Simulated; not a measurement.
# CH₆Al₂O: one molecule under many settings, part 2 of 2

Gaussian basis; the settings change from run to run.

## (8) B3LYP5/def2-TZVPD

Options: charge -1, multiplicity 2, high accuracy, the search for lower states set to light.

The input, in.yaml:

```yaml
crystal:
  periodic: [false, false, false]
  atoms:
    - {symbol: C, position_ang: [-1.090376, -0.148130, -1.534316]}
    - {symbol: Al, position_ang: [0.090166, -0.466816, -0.014650]}
    - {symbol: O, position_ang: [0.568234, -2.094080, 0.188120]}
    - {symbol: Al, position_ang: [0.937729, 1.356947, 1.639326]}
    - {symbol: H, position_ang: [-1.309500, -1.074460, -2.071718]}
    - {symbol: H, position_ang: [-2.040820, 0.291974, -1.214178]}
    - {symbol: H, position_ang: [-0.644024, 0.557745, -2.242951]}
    - {symbol: H, position_ang: [1.141825, -2.395380, 0.889970]}
    - {symbol: H, position_ang: [0.167709, 1.712166, 2.993261]}
    - {symbol: H, position_ang: [2.262157, 2.208734, 1.370136]}
basis:
  gaussian: {orbitals: def2-TZVPD}
total_charge: -1
magnetization: {spin_polarized: true, initial_magnetization: 1}
hamiltonian: {xc: {name: B3LYP5}}
accuracy: high
scf: {lower_state_search: light}
output: {forces: true}
```

Launch:

```
$ dft run in.yaml --threads 2 --pin off --events-out ev --progress --plain --max-ram 4352MiB
```

The log of the run:

```text
Functional definition: B3LYP5
  name "B3LYP5"
  cite "Stephens, Devlin, Chabalowski & Frisch, J. Phys. Chem. 98, 11623 (1994) doi:10.1021/j100096a001"
  cite "Becke, Phys. Rev. A 38, 3098 (1988) doi:10.1103/PhysRevA.38.3098"
  cite "Lee, Yang & Parr, Phys. Rev. B 37, 785 (1988) doi:10.1103/PhysRevB.37.785"
  cite "Vosko, Wilk & Nusair, Can. J. Phys. 58, 1200 (1980) doi:10.1139/p80-159"
  parameter a0 = 0.2
  parameter ax = 0.72
  parameter ac = 0.81
  exchange = (1 - a0 - ax)*slater_x + ax*b88_x + a0*exact_x
  correlation = (1 - ac)*vwn5_c + ac*lyp_c
3637 factors; integrals over basis functions are off by at most 3.2e-9 eV
mean field evaluation 1: about -16369.4963 eV, gradient 3.7e1 eV
mean field evaluation 2: about -16363.4787 eV, gradient 5.4e1 eV
mean field evaluation 4: about -16375.8371 eV, gradient 2.8e0 eV
mean field evaluation 8: about -16375.9320 eV, gradient 2.4e-1 eV
mean field evaluation 16: about -16375.9323 eV, gradient 3.8e-4 eV
mean field evaluation 32: about -16375.9323 eV, gradient 6.8e-8 eV
mean field -16375.93234555 eV, -601.8044136933 hartree, gradient 6.8e-8 eV, S^2 0.753996; 4 other end points of the search recorded, 0 dependent functions left out
the calculation of the forces begins
reference -16375.93238994 eV, -601.8044153245 hartree; 24, 23 occupied and 193, 194 virtual orbitals, 3637 factors
Total energy: -16375.93238994 eV, -601.8044153245 hartree
Atom 0 at    -1.090376    -0.148130    -1.534316 Å, force    -0.258555    -0.332967    -0.440328 eV/Å
Atom 1 at     0.090166    -0.466816    -0.014650 Å, force     0.511322     1.271584     1.027931 eV/Å
Atom 2 at     0.568234    -2.094080     0.188120 Å, force    -0.247951    -0.948582    -0.559636 eV/Å
Atom 3 at     0.937729     1.356947     1.639326 Å, force    -0.143433    -0.317181    -0.276594 eV/Å
Atom 4 at    -1.309500    -1.074460    -2.071718 Å, force    -0.120822    -0.068376    -0.187731 eV/Å
Atom 5 at    -2.040820     0.291974    -1.214178 Å, force     0.029118     0.015712     0.043018 eV/Å
Atom 6 at    -0.644024     0.557745    -2.242951 Å, force     0.029256     0.021836     0.034624 eV/Å
Atom 7 at     1.141825    -2.395380     0.889970 Å, force     0.126589     0.214086     0.219500 eV/Å
Atom 8 at     0.167709     1.712166     2.993261 Å, force    -0.099506     0.031079     0.184665 eV/Å
Atom 9 at     2.262157     2.208734     1.370136 Å, force     0.173982     0.112807    -0.045449 eV/Å
Dipole moment:    -0.470873    -0.841114    -0.864012 e Å
```

It took 56 s on 2 threads of Arm Neoverse V1, shared host; peak memory 1.5 GiB.

Largest force 1.713 eV/Å, ⟨S²⟩ 0.754.

## (9) PBE/def2-SVP

This run has density fitting with def2-universal-jkfit, D3(BJ) dispersion.

Edit in.yaml of step 8 so:

```diff
@@ -14,8 +14,4 @@
 basis:
-  gaussian: {orbitals: def2-TZVPD}
-total_charge: -1
-magnetization: {spin_polarized: true, initial_magnetization: 1}
-hamiltonian: {xc: {name: B3LYP5}}
-accuracy: high
-scf: {lower_state_search: light}
+  gaussian: {orbitals: def2-SVP, fitting: {mean_field: def2-universal-jkfit}}
+hamiltonian: {xc: {name: PBE}, dispersion: d3bj}
 output: {forces: true}
```

Launched as before.

The log of the run:

```text
Functional definition: PBE
  name "PBE"
  cite "Perdew, Burke & Ernzerhof, Phys. Rev. Lett. 77, 3865 (1996) doi:10.1103/PhysRevLett.77.3865"
  parent pbe
  parameter kappa = 0.804
  parameter beta = 0.06672455060314922
  exchange = pbe_x(kappa = kappa, mu = beta*pi^2/3)
  correlation = pbe_c(beta = beta)
516 factors; integrals over basis functions are off by at most 4.1e-1 eV
mean field evaluation 1: about -16343.9841 eV, gradient 8.1e1 eV
mean field evaluation 2: about -16203.9216 eV, gradient 2.0e2 eV
mean field evaluation 4: about -16357.9210 eV, gradient 1.3e1 eV
mean field evaluation 8: about -16358.4972 eV, gradient 3.2e-1 eV
mean field evaluation 16: about -16358.4996 eV, gradient 3.4e-5 eV
mean field -16358.49964142 eV, -601.1637736328 hartree, gradient 3.4e-5 eV, S^2 0.000000; 0 other end points of the search recorded, 0 dependent functions left out
the calculation of the forces begins
reference -16358.49968672 eV, -601.1637752975 hartree; 23, 23 occupied and 71, 71 virtual orbitals, 516 factors
Total energy: -16358.65601009 eV, -601.1695200756 hartree
Atom 0 at    -1.090376    -0.148130    -1.534316 Å, force     0.209290    -0.042567     0.272929 eV/Å
Atom 1 at     0.090166    -0.466816    -0.014650 Å, force    -0.072308     0.597832     0.066170 eV/Å
Atom 2 at     0.568234    -2.094080     0.188120 Å, force    -0.256428    -0.378222    -0.456735 eV/Å
Atom 3 at     0.937729     1.356947     1.639326 Å, force    -0.079677    -0.128677    -0.143695 eV/Å
Atom 4 at    -1.309500    -1.074460    -2.071718 Å, force    -0.098333    -0.478028    -0.256197 eV/Å
Atom 5 at    -2.040820     0.291974    -1.214178 Å, force    -0.461872     0.212845     0.164673 eV/Å
Atom 6 at    -0.644024     0.557745    -2.242951 Å, force     0.226726     0.343904    -0.339087 eV/Å
Atom 7 at     1.141825    -2.395380     0.889970 Å, force     0.452603    -0.292106     0.538567 eV/Å
Atom 8 at     0.167709     1.712166     2.993261 Å, force    -0.090583     0.051673     0.177302 eV/Å
Atom 9 at     2.262157     2.208734     1.370136 Å, force     0.170582     0.113346    -0.023928 eV/Å
Dipole moment:     0.045526    -0.064922     0.045234 e Å
```

Wall time 1.2 s (2 threads of Arm Neoverse V1, shared host).

Largest force 0.762 eV/Å, dipole 0.44 D.

## (10) All runs side by side

| level | charge | multiplicity | geometry | functions | energy (eV) | time |
| --- | --- | --- | --- | --- | --- | --- |
| r2SCAN/STO-3G | 0 | 1 | relaxed, point charge | 34 | -16171.989 | 4.3 s |
| HSE06/cc-pVTZ-DK | 1 | 2 | shaken | 212 | -16385.210 | 10 s |
| RPBE/6-31G | 0 | 1 | shaken, point charge | 56 | -16370.182 | 3.4 s |
| r2SCAN50/def2-TZVPD | 0 | 3 | shaken | 217 | -16362.152 | 90 s |
| HSE06/6-31G* | 0 | 1 | relaxed, point charge | 80 | -16365.412 | 7 s |
| BLYP/STO-3G | 0 | 1 | relaxed | 34 | -16191.727 | 2.2 s |
| B3LYP5/def2-TZVPD | -1 | 2 | relaxed | 217 | -16375.932 | 56 s |
| PBE/def2-SVP | 0 | 1 | relaxed | 94 | -16358.656 | 1.2 s |

## (11) What came out

The summary covers parts 1 to 2.

| quantity | value |
| --- | --- |
| runs | 8 |
| quickest | PBE/def2-SVP, 1.2 s |
| slowest | r2SCAN50/def2-TZVPD, 90 s |
| spread of total energies, same state and geometry | 166.9 eV |
| dipole, same state and geometry | 0.44 to 1.05 D |

In words: Run time spans a factor of 72, from PBE/def2-SVP to r2SCAN50/def2-TZVPD. The jobs differ in tasks and options as well as level. Total energies at one charge and spin differ by 167 eV between levels, so only differences within one level mean anything. Some of these runs are scalar-relativistic and others not, which shifts the totals of all-electron atoms past neon by eV; core potentials, where a basis has them, take the core out of the total altogether. At the PBE0-D4/def2-TZVP geometry and in the same state, runs without warnings or point charges leave forces up to 5.12 eV/Å (BLYP/STO-3G).
